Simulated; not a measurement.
# BeH2Se (triplet): PBE, BLYP, r2SCAN, B97M-V, PBE0, B3LYP over vertical spin and charge gaps, def2-QZVPP

How well do these functionals follow the top wave-function level for BeH2Se (triplet) over vertical spin and charge gaps?

Computed with an electronic-structure code, Gaussian basis. Level: def2-QZVPP, all electrons in the functionals.

Plan: PBE, BLYP, r2SCAN, B97M-V, PBE0, B3LYP, at charge 0, triplet; charge 0, singlet; charge 0, quintet; charge 1, doublet; charge 1, quartet.

10 further runs of the same task are left out: 10 set aside as unsound or not needed.

## Step 1: The geometry

The geometry is a PBE0/def2-TZVP stationary point (not a proven minimum). No spin-orbit coupling is included. The filled d shell of Se may be among the frozen orbitals whatever the setting's name suggests; the logs give the count.

4 atoms, charge 0, spin multiplicity 3.

Atoms are counted from 1 here; the program's logs count them from 0.

Bond lengths: Se1–Be2 2.168 Å, Se1–H3 1.471 Å, Be2–H4 1.462 Å. Angles: Be2–Se1–H3 98.5°, Se1–Be2–H4 70.1°.

Coordinates:

```csv
atom,x (Å),y (Å),z (Å)
Se1,-0.0148,-0.0133,0.2342
Be2,0.1384,-0.1502,-1.9237
H3,0.5401,1.3383,0.4061
H4,-0.6200,1.0440,-1.5546
```

No dispersion term is added; B97M-V holds VV10 nonlocal correlation. B3LYP takes the VWN-RPA correlation.

The geometry shown and the zero of energy belong to the point charge 0, triplet. The yardstick, RCCSD(T), and other wave-function levels (R restricted, U unrestricted, valence and pair active spaces) come from earlier runs.

## Step 2: PBE, charge 0, triplet

The input, in.yaml:

```yaml
crystal:
  periodic: [false, false, false]
  atoms:
    - {symbol: Se, position_ang: [-0.014775, -0.013265, 0.234224]}
    - {symbol: Be, position_ang: [0.138382, -0.150216, -1.923696]}
    - {symbol: H, position_ang: [0.540066, 1.338262, 0.406105]}
    - {symbol: H, position_ang: [-0.619953, 1.043979, -1.554610]}
basis:
  gaussian: {orbitals: "def2-QZVPP.json"}
magnetization: {spin_polarized: true, initial_magnetization: 2}
hamiltonian: {xc: {name: PBE}}
output: {orbitals: {seedname: orbitals}}
```

Started as:

```
$ dft run in.yaml --threads 1 --pin off --events-out ev --progress --plain --max-ram 2393MiB
```

The program printed, cut to the lines that bear on the results:

```text
Functional definition: PBE
  name "PBE"
  cite "Perdew, Burke & Ernzerhof, Phys. Rev. Lett. 77, 3865 (1996) doi:10.1103/PhysRevLett.77.3865"
  parent pbe
[...]
792 factors; their error is unknown
[...]
mean field -65771.56075834 eV, -2417.0602763038 hartree, gradient 1.2e-5 eV, S^2 2.003145; 0 other end points of the search recorded, 0 dependent functions left out
reference -65771.56079920 eV, -2417.0602778054 hartree; 21, 19 occupied and 164, 166 virtual orbitals, 792 factors
Total energy: -65771.56079920 eV, -2417.0602778054 hartree
```

It took 6 s on 1 thread of Arm Neoverse V1, shared host.

From the report: ⟨S²⟩ of the determinant 2.003 (pure triplet: 2.00).

## Step 3: PBE, charge 0, singlet

Changes to in.yaml since step 2:

```diff
@@ -9,3 +9,3 @@
   gaussian: {orbitals: "def2-QZVPP.json"}
-magnetization: {spin_polarized: true, initial_magnetization: 2}
+magnetization: {spin_polarized: true, initial_magnetization: 0}
 hamiltonian: {xc: {name: PBE}}
```

The command is unchanged.

The program printed, cut to the lines that bear on the results:

```text
Functional definition: PBE
  name "PBE"
  cite "Perdew, Burke & Ernzerhof, Phys. Rev. Lett. 77, 3865 (1996) doi:10.1103/PhysRevLett.77.3865"
  parent pbe
[...]
792 factors; their error is unknown
[...]
mean field -65772.00973789 eV, -2417.0767759979 hartree, gradient 1.1e-5 eV, S^2 0.394188; 6 other end points of the search recorded, 0 dependent functions left out
reference -65772.00977754 eV, -2417.0767774550 hartree; 20, 20 occupied and 165, 165 virtual orbitals, 792 factors
Total energy: -65772.00977754 eV, -2417.0767774550 hartree
```

It took 15 s on 1 thread of Arm Neoverse V1, shared host; peak memory 0.37 GiB.

From the report: ⟨S²⟩ of the determinant 0.394 (pure singlet: 0.00).

From charge 0, triplet: -10.4 kcal/mol.

## Step 4: PBE, charge 0, quintet

Changes to in.yaml since step 3:

```diff
@@ -9,3 +9,3 @@
   gaussian: {orbitals: "def2-QZVPP.json"}
-magnetization: {spin_polarized: true, initial_magnetization: 0}
+magnetization: {spin_polarized: true, initial_magnetization: 4}
 hamiltonian: {xc: {name: PBE}}
```

The command is unchanged.

The program printed, cut to the lines that bear on the results:

```text
Functional definition: PBE
  name "PBE"
  cite "Perdew, Burke & Ernzerhof, Phys. Rev. Lett. 77, 3865 (1996) doi:10.1103/PhysRevLett.77.3865"
  parent pbe
[...]
792 factors; their error is unknown
[...]
mean field -65766.92410329 eV, -2416.8898823735 hartree, gradient 7.4e-6 eV, S^2 6.003510; 1 other end points of the search recorded, 0 dependent functions left out
reference -65766.92414650 eV, -2416.8898839617 hartree; 22, 18 occupied and 163, 167 virtual orbitals, 792 factors
Total energy: -65766.92414650 eV, -2416.8898839617 hartree
```

Wall time 7 s (1 thread of Arm Neoverse V1, shared host).

From the report: ⟨S²⟩ of the determinant 6.004 (pure quintet: 6.00).

From charge 0, triplet: +106.9 kcal/mol.

## Step 5: PBE, charge 1, doublet

Changes to in.yaml since step 4:

```diff
@@ -9,3 +9,4 @@
   gaussian: {orbitals: "def2-QZVPP.json"}
-magnetization: {spin_polarized: true, initial_magnetization: 4}
+total_charge: 1
+magnetization: {spin_polarized: true, initial_magnetization: 1}
 hamiltonian: {xc: {name: PBE}}
```

Launched as before.

The program printed, cut to the lines that bear on the results:

```text
Functional definition: PBE
  name "PBE"
  cite "Perdew, Burke & Ernzerhof, Phys. Rev. Lett. 77, 3865 (1996) doi:10.1103/PhysRevLett.77.3865"
  parent pbe
[...]
792 factors; their error is unknown
[...]
mean field -65764.21669790 eV, -2416.7903870606 hartree, gradient 8.8e-5 eV, S^2 0.753479; 1 other end points of the search recorded, 0 dependent functions left out
reference -65764.21674108 eV, -2416.7903886476 hartree; 20, 19 occupied and 165, 166 virtual orbitals, 792 factors
Total energy: -65764.21674108 eV, -2416.7903886476 hartree
```

Wall time 9 s (1 thread of Arm Neoverse V1, shared host); peak memory 0.31 GiB.

From the report: ⟨S²⟩ of the determinant 0.753 (pure doublet: 0.75).

From charge 0, triplet: +169.4 kcal/mol.

## Step 6: PBE, charge 1, quartet

Changes to in.yaml since step 5:

```diff
@@ -10,3 +10,3 @@
 total_charge: 1
-magnetization: {spin_polarized: true, initial_magnetization: 1}
+magnetization: {spin_polarized: true, initial_magnetization: 3}
 hamiltonian: {xc: {name: PBE}}
```

Launched as before.

The program printed, cut to the lines that bear on the results:

```text
Functional definition: PBE
  name "PBE"
  cite "Perdew, Burke & Ernzerhof, Phys. Rev. Lett. 77, 3865 (1996) doi:10.1103/PhysRevLett.77.3865"
  parent pbe
[...]
792 factors; their error is unknown
[...]
mean field -65761.34025566 eV, -2416.6846797582 hartree, gradient 2.9e-5 eV, S^2 3.754775; 1 other end points of the search recorded, 0 dependent functions left out
reference -65761.34030376 eV, -2416.6846815259 hartree; 21, 18 occupied and 164, 167 virtual orbitals, 792 factors
Total energy: -65761.34030376 eV, -2416.6846815259 hartree
```

Run time: 7 s. Hardware: 1 thread of Arm Neoverse V1, shared host.

From the report: ⟨S²⟩ of the determinant 3.755 (pure quartet: 3.75).

From charge 0, triplet: +235.7 kcal/mol.

## Step 7: BLYP, charge 0, triplet

Changes to in.yaml since step 6:

```diff
@@ -9,5 +9,3 @@
   gaussian: {orbitals: "def2-QZVPP.json"}
-total_charge: 1
-magnetization: {spin_polarized: true, initial_magnetization: 3}
-hamiltonian: {xc: {name: PBE}}
-output: {orbitals: {seedname: orbitals}}
+magnetization: {spin_polarized: true, initial_magnetization: 2}
+hamiltonian: {xc: {name: BLYP}}
```

The command is unchanged.

The program printed, cut to the lines that bear on the results:

```text
Functional definition: BLYP
  name "BLYP"
  cite "Becke, Phys. Rev. A 38, 3098 (1988) doi:10.1103/PhysRevA.38.3098"
  cite "Lee, Yang & Parr, Phys. Rev. B 37, 785 (1988) doi:10.1103/PhysRevB.37.785"
[...]
792 factors; their error is unknown
[...]
mean field -65783.07860105 eV, -2417.4835492163 hartree, gradient 1.1e-5 eV, S^2 2.002769; 0 other end points of the search recorded, 0 dependent functions left out
reference -65783.07888073 eV, -2417.4835594943 hartree; 21, 19 occupied and 164, 166 virtual orbitals, 792 factors
Total energy: -65783.07888073 eV, -2417.4835594943 hartree
```

Run time: 6 s. Hardware: 1 thread of Arm Neoverse V1, shared host.

From the report: ⟨S²⟩ of the determinant 2.003 (pure triplet: 2.00).

## Step 8: BLYP, charge 0, singlet

Changes to in.yaml since step 7:

```diff
@@ -9,3 +9,3 @@
   gaussian: {orbitals: "def2-QZVPP.json"}
-magnetization: {spin_polarized: true, initial_magnetization: 2}
+magnetization: {spin_polarized: true, initial_magnetization: 0}
 hamiltonian: {xc: {name: BLYP}}
```

Launched as before.

The program printed, cut to the lines that bear on the results:

```text
Functional definition: BLYP
  name "BLYP"
  cite "Becke, Phys. Rev. A 38, 3098 (1988) doi:10.1103/PhysRevA.38.3098"
  cite "Lee, Yang & Parr, Phys. Rev. B 37, 785 (1988) doi:10.1103/PhysRevB.37.785"
[...]
792 factors; their error is unknown
[...]
mean field -65783.58351607 eV, -2417.5021045012 hartree, gradient 2.2e-5 eV, S^2 0.345735; 7 other end points of the search recorded, 0 dependent functions left out
reference -65783.58379613 eV, -2417.5021147931 hartree; 20, 20 occupied and 165, 165 virtual orbitals, 792 factors
Total energy: -65783.58379613 eV, -2417.5021147931 hartree
```

Wall time 17 s (1 thread of Arm Neoverse V1, shared host); peak memory 0.38 GiB.

From the report: ⟨S²⟩ of the determinant 0.346 (pure singlet: 0.00).

From charge 0, triplet: -11.6 kcal/mol.

## Step 9: BLYP, charge 0, quintet

Changes to in.yaml since step 8:

```diff
@@ -9,3 +9,3 @@
   gaussian: {orbitals: "def2-QZVPP.json"}
-magnetization: {spin_polarized: true, initial_magnetization: 0}
+magnetization: {spin_polarized: true, initial_magnetization: 4}
 hamiltonian: {xc: {name: BLYP}}
```

The command is unchanged.

The program printed, cut to the lines that bear on the results:

```text
Functional definition: BLYP
  name "BLYP"
  cite "Becke, Phys. Rev. A 38, 3098 (1988) doi:10.1103/PhysRevA.38.3098"
  cite "Lee, Yang & Parr, Phys. Rev. B 37, 785 (1988) doi:10.1103/PhysRevB.37.785"
[...]
792 factors; their error is unknown
[...]
mean field -65778.27051562 eV, -2417.3068553357 hartree, gradient 3.0e-5 eV, S^2 6.003223; 1 other end points of the search recorded, 0 dependent functions left out
reference -65778.27079785 eV, -2417.3068657077 hartree; 22, 18 occupied and 163, 167 virtual orbitals, 792 factors
Total energy: -65778.27079785 eV, -2417.3068657077 hartree
```

Run time: 7 s. Hardware: 1 thread of Arm Neoverse V1, shared host.

From the report: ⟨S²⟩ of the determinant 6.003 (pure quintet: 6.00).

From charge 0, triplet: +110.9 kcal/mol.

## Step 10: BLYP, charge 1, doublet

Changes to in.yaml since step 9:

```diff
@@ -9,3 +9,4 @@
   gaussian: {orbitals: "def2-QZVPP.json"}
-magnetization: {spin_polarized: true, initial_magnetization: 4}
+total_charge: 1
+magnetization: {spin_polarized: true, initial_magnetization: 1}
 hamiltonian: {xc: {name: BLYP}}
```

Launched as before.

The program printed, cut to the lines that bear on the results:

```text
Functional definition: BLYP
  name "BLYP"
  cite "Becke, Phys. Rev. A 38, 3098 (1988) doi:10.1103/PhysRevA.38.3098"
  cite "Lee, Yang & Parr, Phys. Rev. B 37, 785 (1988) doi:10.1103/PhysRevB.37.785"
[...]
792 factors; their error is unknown
[...]
mean field -65775.88488003 eV, -2417.2191848450 hartree, gradient 8.4e-5 eV, S^2 0.752560; 1 other end points of the search recorded, 0 dependent functions left out
reference -65775.88517375 eV, -2417.2191956389 hartree; 20, 19 occupied and 165, 166 virtual orbitals, 792 factors
Total energy: -65775.88517375 eV, -2417.2191956389 hartree
```

It took 8.5 s on 1 thread of Arm Neoverse V1, shared host.

From the report: ⟨S²⟩ of the determinant 0.753 (pure doublet: 0.75).

From charge 0, triplet: +165.9 kcal/mol.

## Step 11: BLYP, charge 1, quartet

Changes to in.yaml since step 10:

```diff
@@ -10,3 +10,3 @@
 total_charge: 1
-magnetization: {spin_polarized: true, initial_magnetization: 1}
+magnetization: {spin_polarized: true, initial_magnetization: 3}
 hamiltonian: {xc: {name: BLYP}}
```

Same command.

The program printed, cut to the lines that bear on the results:

```text
Functional definition: BLYP
  name "BLYP"
  cite "Becke, Phys. Rev. A 38, 3098 (1988) doi:10.1103/PhysRevA.38.3098"
  cite "Lee, Yang & Parr, Phys. Rev. B 37, 785 (1988) doi:10.1103/PhysRevB.37.785"
[...]
792 factors; their error is unknown
[...]
mean field -65772.94616819 eV, -2417.1111891768 hartree, gradient 3.4e-5 eV, S^2 3.754095; 1 other end points of the search recorded, 0 dependent functions left out
reference -65772.94646462 eV, -2417.1112000705 hartree; 21, 18 occupied and 164, 167 virtual orbitals, 792 factors
Total energy: -65772.94646462 eV, -2417.1112000705 hartree
```

Run time: 8 s. Hardware: 1 thread of Arm Neoverse V1, shared host.

From the report: ⟨S²⟩ of the determinant 3.754 (pure quartet: 3.75).

From charge 0, triplet: +233.7 kcal/mol.

## Step 12: r2SCAN, charge 0, triplet

Changes to in.yaml since step 11:

```diff
@@ -9,4 +9,3 @@
   gaussian: {orbitals: "def2-QZVPP.json"}
-total_charge: 1
-magnetization: {spin_polarized: true, initial_magnetization: 3}
-hamiltonian: {xc: {name: BLYP}}
+magnetization: {spin_polarized: true, initial_magnetization: 2}
+hamiltonian: {xc: {name: r2SCAN}}
```

Same command.

The program printed, cut to the lines that bear on the results:

```text
Functional definition: r2SCAN
  name "r2SCAN"
  cite "Furness, Kaplan, Ning, Perdew & Sun, J. Phys. Chem. Lett. 11, 8208 (2020) doi:10.1021/acs.jpclett.0c02405"
  cite "Furness, Kaplan, Ning, Perdew & Sun, J. Phys. Chem. Lett. 11, 9248 (2020) doi:10.1021/acs.jpclett.0c03077"
  parent r2scan
[...]
792 factors; their error is unknown
[...]
mean field -65781.72227769 eV, -2417.4337052522 hartree, gradient 5.1e-5 eV, S^2 2.007572; 0 other end points of the search recorded, 0 dependent functions left out
reference -65781.72229552 eV, -2417.4337059077 hartree; 21, 19 occupied and 164, 166 virtual orbitals, 792 factors
Total energy: -65781.72229552 eV, -2417.4337059077 hartree
```

It took 14 s on 1 thread of Arm Neoverse V1, shared host.

From the report: ⟨S²⟩ of the determinant 2.008 (pure triplet: 2.00).

## Step 13: r2SCAN, charge 0, singlet

Changes to in.yaml since step 12:

```diff
@@ -9,3 +9,3 @@
   gaussian: {orbitals: "def2-QZVPP.json"}
-magnetization: {spin_polarized: true, initial_magnetization: 2}
+magnetization: {spin_polarized: true, initial_magnetization: 0}
 hamiltonian: {xc: {name: r2SCAN}}
```

Launched as before.

The program printed, cut to the lines that bear on the results:

```text
Functional definition: r2SCAN
  name "r2SCAN"
  cite "Furness, Kaplan, Ning, Perdew & Sun, J. Phys. Chem. Lett. 11, 8208 (2020) doi:10.1021/acs.jpclett.0c02405"
  cite "Furness, Kaplan, Ning, Perdew & Sun, J. Phys. Chem. Lett. 11, 9248 (2020) doi:10.1021/acs.jpclett.0c03077"
  parent r2scan
[...]
792 factors; their error is unknown
[...]
mean field -65782.07594345 eV, -2417.4467022292 hartree, gradient 2.3e-5 eV, S^2 0.541770; 3 other end points of the search recorded, 0 dependent functions left out
reference -65782.07596149 eV, -2417.4467028923 hartree; 20, 20 occupied and 165, 165 virtual orbitals, 792 factors
Total energy: -65782.07596149 eV, -2417.4467028923 hartree
```

Wall time 33 s (1 thread of Arm Neoverse V1, shared host); peak memory 0.37 GiB.

From the report: ⟨S²⟩ of the determinant 0.542 (pure singlet: 0.00). The determinant is far from a pure spin state, so its energy mixes those of several spin states (harmless only where they are near-degenerate, as at dissociation).

From charge 0, triplet: -8.2 kcal/mol.

## Step 14: r2SCAN, charge 0, quintet

Changes to in.yaml since step 13:

```diff
@@ -9,3 +9,3 @@
   gaussian: {orbitals: "def2-QZVPP.json"}
-magnetization: {spin_polarized: true, initial_magnetization: 0}
+magnetization: {spin_polarized: true, initial_magnetization: 4}
 hamiltonian: {xc: {name: r2SCAN}}
```

Same command.

The program printed, cut to the lines that bear on the results:

```text
Functional definition: r2SCAN
  name "r2SCAN"
  cite "Furness, Kaplan, Ning, Perdew & Sun, J. Phys. Chem. Lett. 11, 8208 (2020) doi:10.1021/acs.jpclett.0c02405"
  cite "Furness, Kaplan, Ning, Perdew & Sun, J. Phys. Chem. Lett. 11, 9248 (2020) doi:10.1021/acs.jpclett.0c03077"
  parent r2scan
[...]
792 factors; their error is unknown
[...]
mean field -65777.10510770 eV, -2417.2640273847 hartree, gradient 5.9e-5 eV, S^2 6.008885; 1 other end points of the search recorded, 0 dependent functions left out
reference -65777.10512650 eV, -2417.2640280757 hartree; 22, 18 occupied and 163, 167 virtual orbitals, 792 factors
Total energy: -65777.10512650 eV, -2417.2640280757 hartree
```

Wall time 16 s (1 thread of Arm Neoverse V1, shared host).

From the report: ⟨S²⟩ of the determinant 6.009 (pure quintet: 6.00).

From charge 0, triplet: +106.5 kcal/mol.

## Step 15: r2SCAN, charge 1, doublet

Changes to in.yaml since step 14:

```diff
@@ -9,3 +9,4 @@
   gaussian: {orbitals: "def2-QZVPP.json"}
-magnetization: {spin_polarized: true, initial_magnetization: 4}
+total_charge: 1
+magnetization: {spin_polarized: true, initial_magnetization: 1}
 hamiltonian: {xc: {name: r2SCAN}}
```

Launched as before.

The program printed, cut to the lines that bear on the results:

```text
Functional definition: r2SCAN
  name "r2SCAN"
  cite "Furness, Kaplan, Ning, Perdew & Sun, J. Phys. Chem. Lett. 11, 8208 (2020) doi:10.1021/acs.jpclett.0c02405"
  cite "Furness, Kaplan, Ning, Perdew & Sun, J. Phys. Chem. Lett. 11, 9248 (2020) doi:10.1021/acs.jpclett.0c03077"
  parent r2scan
[...]
792 factors; their error is unknown
[...]
mean field -65774.26762858 eV, -2417.1597519504 hartree, gradient 7.1e-5 eV, S^2 0.758944; 0 other end points of the search recorded, 0 dependent functions left out
reference -65774.26764416 eV, -2417.1597525231 hartree; 20, 19 occupied and 165, 166 virtual orbitals, 792 factors
Total energy: -65774.26764416 eV, -2417.1597525231 hartree
```

It took 15 s on 1 thread of Arm Neoverse V1, shared host; peak memory 0.35 GiB.

From the report: ⟨S²⟩ of the determinant 0.759 (pure doublet: 0.75).

From charge 0, triplet: +171.9 kcal/mol.

## Step 16: r2SCAN, charge 1, quartet

Changes to in.yaml since step 15:

```diff
@@ -10,3 +10,3 @@
 total_charge: 1
-magnetization: {spin_polarized: true, initial_magnetization: 1}
+magnetization: {spin_polarized: true, initial_magnetization: 3}
 hamiltonian: {xc: {name: r2SCAN}}
```

The command is unchanged.

The program printed, cut to the lines that bear on the results:

```text
Functional definition: r2SCAN
  name "r2SCAN"
  cite "Furness, Kaplan, Ning, Perdew & Sun, J. Phys. Chem. Lett. 11, 8208 (2020) doi:10.1021/acs.jpclett.0c02405"
  cite "Furness, Kaplan, Ning, Perdew & Sun, J. Phys. Chem. Lett. 11, 9248 (2020) doi:10.1021/acs.jpclett.0c03077"
  parent r2scan
[...]
792 factors; their error is unknown
[...]
mean field -65771.52603682 eV, -2417.0590003115 hartree, gradient 7.0e-5 eV, S^2 3.760723; 1 other end points of the search recorded, 0 dependent functions left out
reference -65771.52605560 eV, -2417.0590010016 hartree; 21, 18 occupied and 164, 167 virtual orbitals, 792 factors
Total energy: -65771.52605560 eV, -2417.0590010016 hartree
```

It took 15 s on 1 thread of Arm Neoverse V1, shared host.

From the report: ⟨S²⟩ of the determinant 3.761 (pure quartet: 3.75).

From charge 0, triplet: +235.1 kcal/mol.

## Step 17: B97M-V, charge 0, triplet

Changes to in.yaml since step 16:

```diff
@@ -9,4 +9,3 @@
   gaussian: {orbitals: "def2-QZVPP.json"}
-total_charge: 1
-magnetization: {spin_polarized: true, initial_magnetization: 3}
-hamiltonian: {xc: {name: r2SCAN}}
+magnetization: {spin_polarized: true, initial_magnetization: 2}
+hamiltonian: {xc: {name: B97M-V}}
```

Same command.

The program printed, cut to the lines that bear on the results:

```text
Functional definition: B97M-V
  name "B97M-V"
  cite "Mardirossian & Head-Gordon, J. Chem. Phys. 142, 074111 (2015) doi:10.1063/1.4907719"
  cite "Becke, J. Chem. Phys. 107, 8554 (1997) doi:10.1063/1.475007"
  cite "Vydrov & Van Voorhis, J. Chem. Phys. 133, 244103 (2010) doi:10.1063/1.3521275"
  # Of w^i u^j: cxij and so on, Table III.
[...]
  gx(w, u) = cx00 + cx01*u + cx02*u^2 + (cx10 + cx11*u)*w
[...]
  gos(w, u) = cos00 + cos01*u + cos03*u^3 + cos10*w + cos32*w^3*u^2
[...]
      + integral(e_c_pw_mod_opposite_spin*gos(b97_w_opposite, b97_u_opposite)) + vv10(b, c)
792 factors; their error is unknown
[...]
mean field -65770.74525242 eV, -2417.0303070140 hartree, gradient 4.9e-5 eV, S^2 2.005578; 0 other end points of the search recorded, 0 dependent functions left out
reference -65770.74531089 eV, -2417.0303091630 hartree; 21, 19 occupied and 164, 166 virtual orbitals, 792 factors
Total energy: -65770.74531089 eV, -2417.0303091630 hartree
```

It took 25 s on 1 thread of Arm Neoverse V1, shared host; peak memory 0.3 GiB.

From the report: ⟨S²⟩ of the determinant 2.006 (pure triplet: 2.00).

## Step 18: B97M-V, charge 0, singlet

Changes to in.yaml since step 17:

```diff
@@ -9,3 +9,3 @@
   gaussian: {orbitals: "def2-QZVPP.json"}
-magnetization: {spin_polarized: true, initial_magnetization: 2}
+magnetization: {spin_polarized: true, initial_magnetization: 0}
 hamiltonian: {xc: {name: B97M-V}}
```

The command is unchanged.

The program printed, cut to the lines that bear on the results:

```text
Functional definition: B97M-V
  name "B97M-V"
  cite "Mardirossian & Head-Gordon, J. Chem. Phys. 142, 074111 (2015) doi:10.1063/1.4907719"
  cite "Becke, J. Chem. Phys. 107, 8554 (1997) doi:10.1063/1.475007"
  cite "Vydrov & Van Voorhis, J. Chem. Phys. 133, 244103 (2010) doi:10.1063/1.3521275"
  # Of w^i u^j: cxij and so on, Table III.
[...]
  gx(w, u) = cx00 + cx01*u + cx02*u^2 + (cx10 + cx11*u)*w
[...]
  gos(w, u) = cos00 + cos01*u + cos03*u^3 + cos10*w + cos32*w^3*u^2
[...]
      + integral(e_c_pw_mod_opposite_spin*gos(b97_w_opposite, b97_u_opposite)) + vv10(b, c)
792 factors; their error is unknown
[...]
mean field -65771.27388324 eV, -2417.0497338384 hartree, gradient 2.7e-5 eV, S^2 0.293054; 6 other end points of the search recorded, 0 dependent functions left out
reference -65771.27393954 eV, -2417.0497359075 hartree; 20, 20 occupied and 165, 165 virtual orbitals, 792 factors
Total energy: -65771.27393954 eV, -2417.0497359075 hartree
```

It took 58 s on 1 thread of Arm Neoverse V1, shared host; peak memory 0.49 GiB.

From the report: ⟨S²⟩ of the determinant 0.293 (pure singlet: 0.00).

From charge 0, triplet: -12.2 kcal/mol.

(Continued in part 2 of 2.)
